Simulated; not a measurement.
# Be12V: a trial structure relaxed

Aim: relax Be12V from this start, structure listed in a database for this formula (I4/mmm, No. 139), and see where it ends.

Computed with an electronic-structure code (DFT PBE, scalar-relativistic, plane waves, PAW, unless a step's input says otherwise).

## Step 1: Starting point

It takes space group I4/mmm (No. 139, tetragonal). The conventional cell has a = 7.220 Å, b = 7.220 Å, c = 4.145 Å, α = 90.00°, β = 90.00°, γ = 90.00°. Around Be (site symmetry m2m) lie 10 Be at 2.10 to 2.35 Å. Be (site symmetry m2m) is surrounded by 9 Be at 2.19 to 2.35 Å. Around Be (site symmetry 2/m) lie 10 Be at 2.07 to 2.20 Å. V (site symmetry 4/mmm) has 20 Be at 2.52 to 2.76 Å as nearest neighbours.

Structure file:

```cif
data_structure
_symmetry_space_group_name_H-M 'I4/mmm'
_symmetry_Int_Tables_number 139
_cell_length_a 7.2204
_cell_length_b 7.2204
_cell_length_c 4.1453
_cell_angle_alpha 90.000
_cell_angle_beta 90.000
_cell_angle_gamma 90.000
_cell_volume 216.11
loop_
_atom_site_label
_atom_site_type_symbol
_atom_site_symmetry_multiplicity
_atom_site_Wyckoff_symbol
_atom_site_fract_x
_atom_site_fract_y
_atom_site_fract_z
_atom_site_occupancy
Be1 Be 8 j 0.00000 0.78780 0.50000 1
Be2 Be 8 i 0.15151 0.50000 0.50000 1
Be3 Be 8 f 0.25000 0.75000 0.25000 1
V1 V 2 a 0.00000 0.00000 0.00000 1
```

## Step 2: A first look at the start

File input.yaml:

```yaml
crystal:
  lattice:
    - [-3.6101927645, 3.6101927645, 2.072630097]
    - [3.6101927645, -3.6101927645, 2.072630097]
    - [3.6101927645, 3.6101927645, -2.072630097]
  atoms:
    - { symbol: Be, position: [0.28780013, 0.5, 0.78780013] }
    - { symbol: Be, position: [0.0, 0.65151401, 0.65151401] }
    - { symbol: Be, position: [0.34848599, 0.0, 0.34848599] }
    - { symbol: Be, position: [0.65151401, 0.0, 0.65151401] }
    - { symbol: Be, position: [0.5, 0.28780013, 0.78780013] }
    - { symbol: Be, position: [0.0, 0.5, 0.0] }
    - { symbol: Be, position: [0.71219987, 0.5, 0.21219987] }
    - { symbol: Be, position: [0.0, 0.34848599, 0.34848599] }
    - { symbol: Be, position: [0.5, 0.71219987, 0.21219987] }
    - { symbol: Be, position: [0.5, 0.5, 0.5] }
    - { symbol: Be, position: [0.0, 0.0, 0.5] }
    - { symbol: Be, position: [0.5, 0.0, 0.0] }
    - { symbol: V, position: [0.0, 0.0, 0.0], spin: 2.0 }
basis:
  ecutwfc: 420
kpoints:
  mp_grid: { grid: [6, 6, 6] }
hamiltonian:
  xc: pbe
scf:
  occupations: { method: gaussian, width: 0.1 }
  lower_state_search: "off"
output:
  forces: true
  stress: true
  eigenvalues: true
  populations: true
magnetization:
  spin_polarized: true
```

On the command line:

```
> dft run input.yaml --threads 1 --pin off --max-ram 2560MiB --backend cpu --events-out ev --progress --plain --runs-dir out
```

Standard output (excerpt; [...] marks lines left out):

```text
Warning: RAYON_NUM_THREADS=1 ignored (pool sized by the plan → 1); use --threads N
[...]
Pseudopotentials: kind: paw
Pseudopotential: Be, paw, valence charge 2, recommended cutoff 420 eV (normal), Be.paw
Pseudopotential: V, paw, valence charge 13, recommended cutoff 420 eV (normal), V.paw
Functional definition: PBE
[...]
Crystal: 13 atoms, lattice volume = 108.054 Å³
Basis set: ecut = 420 eV, 2095 PW (Γ), exchange–correlation on 80×80×80 points (8 copies of the dense FFT grid, shifted against one another)
Bands: 33, of which v1, the nominal top of the filled ones, is band 19 counted from 1 (18 counted from 0)
Symmetry: 16 space group operations
Space group: I4/mmm (ITA 139), of the structure as read, at distance tolerance 4.8e-5 Å
Magnetic group: BNS 139.531 (UNI 1191), of the structure as read, at distance tolerance 4.8e-5 Å
k-points: 30 of 216
[...]
Starting moments: Σ|m| = 2 μB on 1 of 13 sites
[...]
SCF iter   1: F=—  HF=-4028.989765 eV  |F-HF|=—  |Δ(HF+E_count)|=         —  Δρ=8.82e-2 (↑8.82e-2 ↓1.79e-2)  dr2=1.61e1  dr2_m=1.98e0  M=0.433 μB ∫|m|=0.799 μB  β_m=0.30  ethr=3.10e-3  ⟨swp⟩=8.0  Hψ=11619  notcnv=0  defer=28
[...]
spin=Collinear: Kerker preconditioning applied to the charge; magnetization (m = ρ↑ − ρ↓) channel mixes plain (no charge-response kernel on spin).
[...]
Absolute magnetization: 0.6113 μB (∫|ρ↑−ρ↓|, with the PAW one-centre terms)
Spin contamination: 0.0232 ħ² per cell (⟨S²⟩ above its minimum at these occupations)
[...]
Free energy (F): -4026.884042 eV
[...]
E sigma→0 (E₀):  -4026.876701 eV
Entropy (-TS):   -0.014684 eV (-1.130 meV/atom)
Fermi energy:    8.682822 eV
[...]
--- Forces (eV/Å), atoms counted from 1 ---
  atom   1  Be     0.00000000    -0.00660704    -0.00000000
  atom   2  Be    -0.02419251    -0.00000000     0.00000000
  atom   3  Be    -0.00000000     0.02419251    -0.00000000
  atom   4  Be     0.00000000    -0.02419251     0.00000000
  atom   5  Be    -0.00660704     0.00000000     0.00000000
  atom   6  Be    -0.00000000    -0.00000000     0.00000000
  atom   7  Be    -0.00000000     0.00660704    -0.00000000
  atom   8  Be     0.02419251     0.00000000    -0.00000000
[...]
--- Stress (GPa, compression-positive) ---
        0.066186      -0.000000      -0.000000
       -0.000000       0.066186       0.000000
       -0.000000       0.000000      -0.589450
  P = ⅓ Tr σ = -0.1524 GPa (-1.524 kbar)
--- Band table (eV; the first three rows and the last of 60) ---
[...]
--- Löwdin populations: 13 sites ---
  site symbol       q [e]    m [muB]
     0     Be      1.2286    -0.0025
     1     Be      1.2284    -0.0013
     2     Be      1.2284    -0.0013
     3     Be      1.2284    -0.0013
     4     Be      1.2286    -0.0025
     5     Be      1.2593    -0.0029
     6     Be      1.2286    -0.0025
     7     Be      1.2284    -0.0013
     8     Be      1.2286    -0.0025
     9     Be      1.2593    -0.0029
    10     Be      1.2593    -0.0029
    11     Be      1.2593    -0.0029
    12      V     13.7229     0.5553
  spilling = 0.227340 (of n_electrons = 37.000000)
```

Run time: 23 s. Hardware: 1 thread of Arm Neoverse V2, shared host; peak memory 0.48 GiB.

Per atom:

| atom | moment in the atom's sphere (μB) | Löwdin electrons |
| --- | --- | --- |
| Be1 | 0.00 | 1.23 |
| Be2 | 0.00 | 1.23 |
| Be3 | 0.00 | 1.23 |
| Be4 | 0.00 | 1.23 |
| Be5 | 0.00 | 1.23 |
| Be6 | 0.00 | 1.26 |
| Be7 | 0.00 | 1.23 |
| Be8 | 0.00 | 1.23 |
| Be9 | 0.00 | 1.23 |
| Be10 | 0.00 | 1.26 |
| Be11 | 0.00 | 1.26 |
| Be12 | 0.00 | 1.26 |
| V13 | 0.43 | 13.72 |

The Löwdin counts miss 8.41 of the 37 electrons, which the atomic orbitals do not span, so they are no charges.

Read-out: pressure -0.2 GPa, largest force 0.02 eV/Å, gap on this mesh none (metal). The gap decides the next run's mesh: 10×10×10 points.

## Step 3: Full relaxation

Edit input.yaml of step 2 so:

```diff
@@ -18,3 +18,3 @@
     - { symbol: Be, position: [0.5, 0.0, 0.0] }
-    - { symbol: V, position: [0.0, 0.0, 0.0], spin: 2.0 }
+    - { symbol: V, position: [0.0, 0.0, 0.0], spin: 0.48 }
 basis:
@@ -22,3 +22,3 @@
 kpoints:
-  mp_grid: { grid: [6, 6, 6] }
+  mp_grid: { grid: [10, 10, 10] }
 hamiltonian:
@@ -27,3 +27,2 @@
   occupations: { method: gaussian, width: 0.1 }
-  lower_state_search: "off"
 output:
@@ -35 +34,6 @@
   spin_polarized: true
+relax:
+  adjacent_minimum: "off"
+  f_tol: 0.01
+  max_steps: 80
+  cell: { stress_tol: 0.05 }
```

On the command line:

```
> dft run input.yaml --threads 1 --pin off --max-ram 2560MiB --backend cpu --events-out ev --progress --plain --runs-dir out
```

Standard output:

```text
Warning: RAYON_NUM_THREADS=1 ignored (pool sized by the plan → 1); use --threads N
Engine: dft, aarch64-unknown-linux-gnu
[... 4 set-up lines as earlier in the session ...]
  parameter kappa = 0.804
  parameter beta = 0.06672455060314922
  exchange = pbe_x(kappa = kappa, mu = beta*pi^2/3)
  correlation = pbe_c(beta = beta)
Crystal: 13 atoms, lattice volume = 108.054 Å³
Basis set: ecut = 420 eV, 2095 PW (Γ), exchange–correlation on 80×80×80 points (8 copies of the dense FFT grid, shifted against one another)
Bands: 32, of which v1, the nominal top of the filled ones, is band 19 counted from 1 (18 counted from 0)
[... 2 set-up lines as earlier in the session ...]
Magnetic group: BNS 139.531 (UNI 1191), of the structure as read, at distance tolerance 4.8e-5 Å
k-points: 102 of 1000
Non-local potential: Be, projectors of the file, l = 0: 2, l = 1: 2, l = 2: 1
Non-local potential: V, projectors of the file, l = 0: 3, l = 1: 2, l = 2: 3, l = 3: 1
PAW form: soft (Blöchl's): semilocal exchange-correlation on the pseudo side does not see the compensation charge
PAW one-centre angular grid: Be, 110 points (default); XC on 64 Gauss nodes
PAW one-centre angular grid: V, 590 points (default); XC on 64 Gauss nodes
Initial density: superposition of atomic densities (chi_scale 0.1, normalization cell)
Starting moments: Σ|m| = 0.48 μB on 1 of 13 sites
Initial wavefunctions: pseudopotential atomic-orbital guess
Functional: x = pbe(κ = 0.804, μ = 0.2195149727645171), c = pbe(β = 0.06672455060314922)
SCF iter   1: F=—  HF=-4029.642060 eV  |F-HF|=—  |Δ(HF+E_count)|=         —  Δρ=4.10e-2 (↑4.10e-2 ↓3.16e-2)  dr2=1.01e1  dr2_m=2.77e-2  M=0.268 μB ∫|m|=0.385 μB  β_m=0.30  ethr=3.10e-3  ⟨swp⟩=7.9  Hψ=38484  notcnv=0  defer=89
Mixer restart at iter 1: flushing history
preconditioner: auto → Kerker (q_TF=auto, 2.282 Å⁻¹)  [metal: Δε(μ)=0.002 eV  Ē_g=8.366 eV  σ=0.100 eV  W_gap=0.01  n_scr=16 (ndim 8)  ℏωp=19.2 eV  f_vac=0.000  D(μ)=2.41/eV (n_scr^D=16)]
spin=Collinear: Kerker preconditioning applied to the charge; magnetization (m = ρ↑ − ρ↓) channel mixes plain (no charge-response kernel on spin).
SCF iter   2: F=—  HF=-4027.381989 eV  |F-HF|=—  |Δ(HF+E_count)|=    2.26e0  Δρ=1.78e-2 (↑1.78e-2 ↓1.45e-2)  dr2=2.57e0  dr2_m=7.28e-3  M=0.307 μB ∫|m|=0.411 μB  β_m=0.42  ethr=3.10e-3  ⟨swp⟩=2.2  Hψ=13090  notcnv=0  defer=1427
SCF iter   3: F=—  HF=-4026.504606 eV  |F-HF|=—  |Δ(HF+E_count)|=   8.77e-1  Δρ=9.55e-3 (↑9.47e-3 ↓9.55e-3)  dr2=4.72e-1  dr2_m=2.20e-3  M=0.334 μB ∫|m|=0.429 μB  β_m=0.71  ethr=3.10e-3  ⟨swp⟩=2.7  Hψ=10856  notcnv=0  defer=1472
SCF iter   4: F=—  HF=-4026.898042 eV  |F-HF|=—  |Δ(HF+E_count)|=   3.93e-1  Δρ=1.93e-3 (↑1.93e-3 ↓1.80e-3)  dr2=5.30e-2  dr2_m=3.57e-4  M=0.348 μB ∫|m|=0.423 μB  β_m=0.85  ethr=1.28e-3  ⟨swp⟩=2.2  Hψ=13009  notcnv=0  defer=1457
SCF iter   5: F=—  HF=-4026.897432 eV  |F-HF|=—  |Δ(HF+E_count)|=         —  Δρ=3.30e-3 (↑3.30e-3 ↓7.34e-4)  dr2=2.51e-2  dr2_m=2.08e-3  M=0.408 μB ∫|m|=0.485 μB  β_m=0.85  ethr=1.43e-4  ⟨swp⟩=2.9  Hψ=10273  notcnv=0  defer=1453
Mixer restart at iter 5: flushing history
SCF iter   6: F=—  HF=-4026.893214 eV  |F-HF|=—  |Δ(HF+E_count)|=   4.22e-3  Δρ=1.91e-3 (↑1.91e-3 ↓1.77e-3)  dr2=1.20e-2  dr2_m=1.09e-5  M=0.403 μB ∫|m|=0.482 μB  β_m=0.68  ethr=6.78e-5  ⟨swp⟩=2.0  Hψ=11601  notcnv=0  defer=1453
SCF iter   7: F=—  HF=-4026.893804 eV  |F-HF|=—  |Δ(HF+E_count)|=   5.90e-4  Δρ=4.91e-4 (↑2.60e-4 ↓4.91e-4)  dr2=2.63e-4  dr2_m=9.77e-5  M=0.411 μB ∫|m|=0.492 μB  β_m=0.84  ethr=3.25e-5  ⟨swp⟩=2.0  Hψ=11880  notcnv=0  defer=1452
SCF iter   8: F=—  HF=-4026.894029 eV  |F-HF|=—  |Δ(HF+E_count)|=   2.24e-4  Δρ=2.56e-4 (↑6.78e-5 ↓2.56e-4)  dr2=1.12e-4  dr2_m=2.06e-5  M=0.419 μB ∫|m|=0.503 μB  β_m=0.92  ethr=7.10e-7  ⟨swp⟩=2.0  Hψ=10392  notcnv=0  defer=1452
SCF iter   9: F=—  HF=-4026.894007 eV  |F-HF|=—  |Δ(HF+E_count)|=   2.18e-5  Δρ=2.27e-4 (↑2.27e-4 ↓1.35e-4)  dr2=1.89e-4  dr2_m=2.44e-6  M=0.426 μB ∫|m|=0.512 μB  β_m=0.96  ethr=3.02e-7  ⟨swp⟩=2.0  Hψ=10337  notcnv=0  defer=1452
SCF iter  10: F=—  HF=-4026.894024 eV  |F-HF|=—  |Δ(HF+E_count)|=   1.67e-5  Δρ=1.23e-4 (↑1.23e-4 ↓3.53e-5)  dr2=3.38e-5  dr2_m=2.15e-6  M=0.426 μB ∫|m|=0.512 μB  β_m=0.98  ethr=3.02e-7  ⟨swp⟩=1.9  Hψ=7568  notcnv=0  defer=1452
SCF iter  11: F=—  HF=-4026.894029 eV  |F-HF|=—  |Δ(HF+E_count)|=   5.06e-6  Δρ=1.27e-5 (↑1.27e-5 ↓3.89e-6)  dr2=1.94e-7  dr2_m=2.88e-8  M=0.426 μB ∫|m|=0.512 μB  β_m=0.99  ethr=9.15e-8  ⟨swp⟩=2.5  Hψ=8743  notcnv=0  defer=1452
SCF iter  12: F=—  HF=-4026.894029 eV  |F-HF|=—  |Δ(HF+E_count)|=   1.01e-7  Δρ=2.86e-6 (↑2.17e-6 ↓2.86e-6)  dr2=1.14e-8  dr2_m=5.23e-9  M=0.426 μB ∫|m|=0.512 μB  β_m=1.00  ethr=5.25e-10  ⟨swp⟩=2.0  Hψ=10153  notcnv=0  defer=1452
SCF iter  13: F=—  HF=-4026.894029 eV  |F-HF|=—  |Δ(HF+E_count)|=   1.32e-9  Δρ=8.07e-7 (↑8.07e-7 ↓7.69e-7)  dr2=9.29e-11  dr2_m=5.98e-10  M=0.426 μB ∫|m|=0.512 μB  β_m=1.00  ethr=3.09e-11  ⟨swp⟩=2.1  Hψ=9132  notcnv=0  defer=1452
SCF iter  14: F=-4026.894029 eV  HF=-4026.894029 eV  |F-HF|=3.64e-12  |Δ(HF+E_count)|=  1.73e-11  Δρ=7.85e-8 (↑7.85e-8 ↓6.41e-8)  dr2=5.20e-12  dr2_m=2.30e-12  M=0.426 μB ∫|m|=0.513 μB  ethr=1.00e-12  ⟨swp⟩=7.0  Hψ=29851  notcnv=0
SCF 1 converged in 14 iterations: F = -4026.894029 eV  dr2 = 5.20e-12
relax step   1: F+E_penalty+E_count = -4026.89402873 eV  Δ(F+E_penalty+E_count) = +0.000e0 eV  max|allowed force component| = 3.022e-2 eV/Å  Δτ_max = 0.0000 Å  P = -0.205 GPa  Ω = 108.054 Å³  (14 SCF iters, dr2 threshold 1.00e-7 eV, accepted)
[... 16 lines left out ...]
relax step   2: F+E_penalty+E_count = -4026.89441105 eV  Δ(F+E_penalty+E_count) = -3.823e-4 eV  max|allowed force component| = 8.443e-3 eV/Å  Δτ_max = 0.0020 Å  P = -0.077 GPa  Ω = 107.939 Å³  energy of the carried Pulay correction = +3.110e-5 eV  (8 SCF iters, dr2 threshold 2.19e-7 eV, accepted)
[... 13 lines left out ...]
relax step   3: F+E_penalty+E_count = -4026.89447159 eV  Δ(F+E_penalty+E_count) = -6.054e-5 eV  max|allowed force component| = 2.549e-4 eV/Å  Δτ_max = 0.0008 Å  P = +0.001 GPa  Ω = 107.872 Å³  energy of the carried Pulay correction = +4.925e-5 eV  (8 SCF iters, dr2 threshold 2.27e-8 eV, accepted)
[... 11 lines left out ...]
relax step   4: F+E_penalty+E_count = -4026.89442344 eV  Δ(F+E_penalty+E_count) = +4.816e-5 eV  max|allowed force component| = 2.661e-4 eV/Å  Δτ_max = 0.0000 Å  P = +0.000 GPa  Ω = 107.872 Å³  stress off target by 4.58e-4 GPa  SCF on the basis re-selected at this cell (its energy is not comparable with the rows above)  (6 SCF iters)
basis re-selected at this cell: Δ(F+E_penalty+E_count) = +4.816e-5 eV, ΔP = -0.000 GPa vs the last step (what re-selecting the basis moved, of the pressure what is left beyond the Pulay correction that the steps carried, after the strain that the cell walked since its last selection, with what the two solves' SCF thresholds leave and, on support functions, any second-order correction that the steps lacked; it is no measure of the basis error at this ecutwfc). This SCF's stress stands 4.58e-4 GPa from its target on what of the cell is left free (relax.cell.stress_tol is 5.00e-2 GPa) and its largest allowed force component is 2.66e-4 eV/Å (relax.f_tol is 1.00e-2 eV/Å): within both
SCF converged after 6 iterations
Magnetization: 0.4205 μB (18.7103 up, 18.2897 down)
Absolute magnetization: 0.5073 μB (∫|ρ↑−ρ↓|, with the PAW one-centre terms)
Spin contamination: 0.0222 ħ² per cell (⟨S²⟩ above its minimum at these occupations)
Per-site moments (μB) at R_I (Å): [(0.0001598559457441946, 0.8654795765572975), (-0.001749904917892997, 0.8994480452829114), (-0.001749904917893006, 0.8994480452829114), (-0.0017499049178930095, 0.8994480452829114), (0.0001598559457441461, 0.8654795765572975), (-0.0015807590927809547, 0.8549408427182386), (0.00015985594574420063, 0.8654795765572975), (-0.0017499049178929856, 0.8994480452829114), (0.00015985594574416157, 0.8654795765572975), (-0.0015807590927809463, 0.8549408427182386), (-0.0015807590927810443, 0.8549408427182386), (-0.0015807590927809415, 0.8549408427182386), (0.3604198479591199, 1.0382425098574135)]
Free energy (F): -4026.894423 eV
Harris-Foulkes:  -4026.894423 eV  (|F-HF|=1.68e-11)
Internal energy: -4026.879750 eV  (E = F + TS)
E sigma→0 (E₀):  -4026.887087 eV
Entropy (-TS):   -0.014673 eV (-1.129 meV/atom)
Fermi energy:    8.648767 eV
--- Per-component energies (eV) ---
  E_band       = -153.081696
  E_kinetic    = 589.124743
  E_local      = -1635.667182  (includes V_loc(G=0)·N_el)
  E_nonlocal   = 9.152218
  E_hartree    = 757.695166
  E_xc         = -368.732439
  E_vxc        = -416.109955  (∫ρ·V_xc dr)
  E_paw        = -1827.943127  (= ΣΔE_a)
  E_vpaw       = -214.972342  (= ΣTr[D̂ρ^β])
  E_aug_tail   = 0.000264  (compensation charges beyond the density's cutoff)
  E_ewald      = -1550.509394
  E_smearing   = -0.014673  (= −TS)
  E_closure    = 0.000000  (closes the sum)
  Σ components = -4026.894423   (vs F -4026.894423, Δ=0.00e0)
--- Forces (eV/Å), atoms counted from 1 ---
  atom   1  Be     0.00000000     0.00026610     0.00000000
  atom   2  Be     0.00026602    -0.00000000     0.00000000
  atom   3  Be    -0.00000000    -0.00026602     0.00000000
  atom   4  Be    -0.00000000     0.00026602     0.00000000
  atom   5  Be     0.00026610     0.00000000     0.00000000
  atom   6  Be     0.00000000    -0.00000000    -0.00000000
  atom   7  Be     0.00000000    -0.00026610     0.00000000
  atom   8  Be    -0.00026602    -0.00000000     0.00000000
  atom   9  Be    -0.00026610     0.00000000     0.00000000
  atom  10  Be     0.00000000     0.00000000     0.00000000
  atom  11  Be     0.00000000     0.00000000     0.00000000
  atom  12  Be     0.00000000    -0.00000000    -0.00000000
  atom  13  V     -0.00000000     0.00000000     0.00000000
  max |Σ_I F_I| component: 1.04e-17 eV/Å
--- Stress (GPa, compression-positive) ---
        0.000458       0.000000      -0.000000
        0.000000       0.000458      -0.000000
        0.000000       0.000000       0.000259
  P = ⅓ Tr σ = 0.0004 GPa (0.004 kbar)
--- Band table (eV; the first three rows and the last of 204) ---
  k-point 0 ↑: bands = ["-55.5869", "-29.4422", "-29.4422", "-29.3953", "-1.7401", "1.8026", "2.6135", "2.6135", "3.1012", "5.2999", "5.2999", "5.5712", "5.9860", "5.9860", "6.3370", "6.3370", "6.4549", "6.6819", "7.1510", "8.6794", "9.4805", "10.6820", "10.6820", "11.4310", "13.0462", "13.4935", "14.4927", "14.5577", "15.1754", "15.4158", "15.8096", "15.8096"]
[... 3 lines left out ...]
--- Relaxed structure (3 steps of the walk, 3 accepted, 1 SCFs on fresh bases) ---
  F+E_penalty+E_count = -4026.89442344 eV   max|allowed force component| = 2.661e-4 eV/Å   (the final SCF, on the basis selected at the relaxed cell)
  cell:  # Å, volume = 107.8724 Å³
    - [-3.6071915939366526, 3.6071915939366526, 2.0725838611351235]
    - [3.6071915939366526, -3.6071915939366526, 2.0725838611351235]
    - [3.6071915939366526, 3.6071915939366526, -2.0725838611351235]
  atoms:
    - { symbol: Be, position: [0.2880364058078869, 0.5000000000000001, 0.788036405807887] }
    - { symbol: Be, position: [-3.4651958726842995e-21, 0.6511203420302054, 0.6511203420302054] }
    - { symbol: Be, position: [0.3488796579697946, 2.31013058178965e-21, 0.3488796579697946] }
    - { symbol: Be, position: [0.6511203420302054, 2.310130581789669e-21, 0.6511203420302054] }
    - { symbol: Be, position: [0.5000000000000001, 0.2880364058078869, 0.788036405807887] }
    - { symbol: Be, position: [0.0, 0.5, 0.0] }
    - { symbol: Be, position: [0.7119635941921129, 0.49999999999999994, 0.211963594192113] }
    - { symbol: Be, position: [-3.465195872684363e-21, 0.3488796579697946, 0.3488796579697946] }
    - { symbol: Be, position: [0.49999999999999994, 0.7119635941921129, 0.211963594192113] }
    - { symbol: Be, position: [0.5, 0.5, 0.5] }
    - { symbol: Be, position: [0.0, 0.0, 0.5] }
    - { symbol: Be, position: [0.5, 0.0, 0.0] }
    - { symbol: V, position: [-3.465195872684379e-21, 2.3101305817895378e-21, -1.1550652908948825e-21] }
--- Löwdin populations: 13 sites ---
  site symbol       q [e]    m [muB]
     0     Be      1.2287    -0.0029
     1     Be      1.2294    -0.0017
     2     Be      1.2294    -0.0017
     3     Be      1.2294    -0.0017
     4     Be      1.2287    -0.0029
     5     Be      1.2585    -0.0027
     6     Be      1.2287    -0.0029
     7     Be      1.2294    -0.0017
     8     Be      1.2287    -0.0029
     9     Be      1.2585    -0.0027
    10     Be      1.2585    -0.0027
    11     Be      1.2585    -0.0027
    12      V     13.7243     0.4647
  spilling = 0.227287 (of n_electrons = 37.000000)
```

It took 3.3 min on 1 thread of Arm Neoverse V2, shared host; peak memory 0.81 GiB.

The steps of the relaxation:

```csv
step,E - E(step 1) (eV/cell),largest force component (eV/Å),pressure (GPa),volume (Å³)
1,0.0000,0.0302,-0.20,108.05
2,-0.0004,0.0084,-0.08,107.94
3,-0.0004,0.0003,0.00,107.87
4,-0.0004,0.0003,0.00,107.87
```

Step 1 is the start. Step 4 repeats the geometry before it on a plane-wave basis chosen anew for that cell, so its energy need not be comparable with the rows above.

Lengths and angles in the start's conventional setting:

|  | before | after | change |
| --- | --- | --- | --- |
| a (Å) | 7.220 | 7.214 | -0.1 % |
| b (Å) | 7.220 | 7.214 | -0.1 % |
| c (Å) | 4.145 | 4.145 | 0.0 % |
| volume (Å³/atom) | 8.31 | 8.30 | -0.2 % |
| shortest distance (Å) | 2.073 | 2.073 | 0.0 % |
| space group (0.01 Å) | I4/mmm | I4/mmm | same |

Forces and stress were held to the start's 16 operations: a distortion of lower symmetry was not tested.

By site:

| atom | moment in the atom's sphere (μB) | Löwdin electrons |
| --- | --- | --- |
| Be1 | 0.00 | 1.23 |
| Be2 | 0.00 | 1.23 |
| Be3 | 0.00 | 1.23 |
| Be4 | 0.00 | 1.23 |
| Be5 | 0.00 | 1.23 |
| Be6 | 0.00 | 1.26 |
| Be7 | 0.00 | 1.23 |
| Be8 | 0.00 | 1.23 |
| Be9 | 0.00 | 1.23 |
| Be10 | 0.00 | 1.26 |
| Be11 | 0.00 | 1.26 |
| Be12 | 0.00 | 1.26 |
| V13 | 0.36 | 13.72 |

The Löwdin counts miss 8.41 of the 37 electrons, which the atomic orbitals do not span, so they are no charges.

## Step 4: Results

Formation energies count from the elements, computed with the same settings in runs not shown here.

| quantity | value |
| --- | --- |
| cell (conventional) | a = 7.214 Å, b = 7.214 Å, c = 4.145 Å, α = 90.00°, β = 90.00°, γ = 90.00° |
| space group | I4/mmm (No. 139) |
| volume | 8.30 Å³/atom |
| gap on the mesh | none (metal) |
| formation energy from the elements | -0.100 eV/atom |
| largest moment | 0.36 μB |

In words: The space group stayed I4/mmm, and from the first guess the volume went from 8.31 to 8.30 Å³/atom. With -0.10 eV/atom it lies under the elements, which doesn't yet make it stable against other compounds of them.
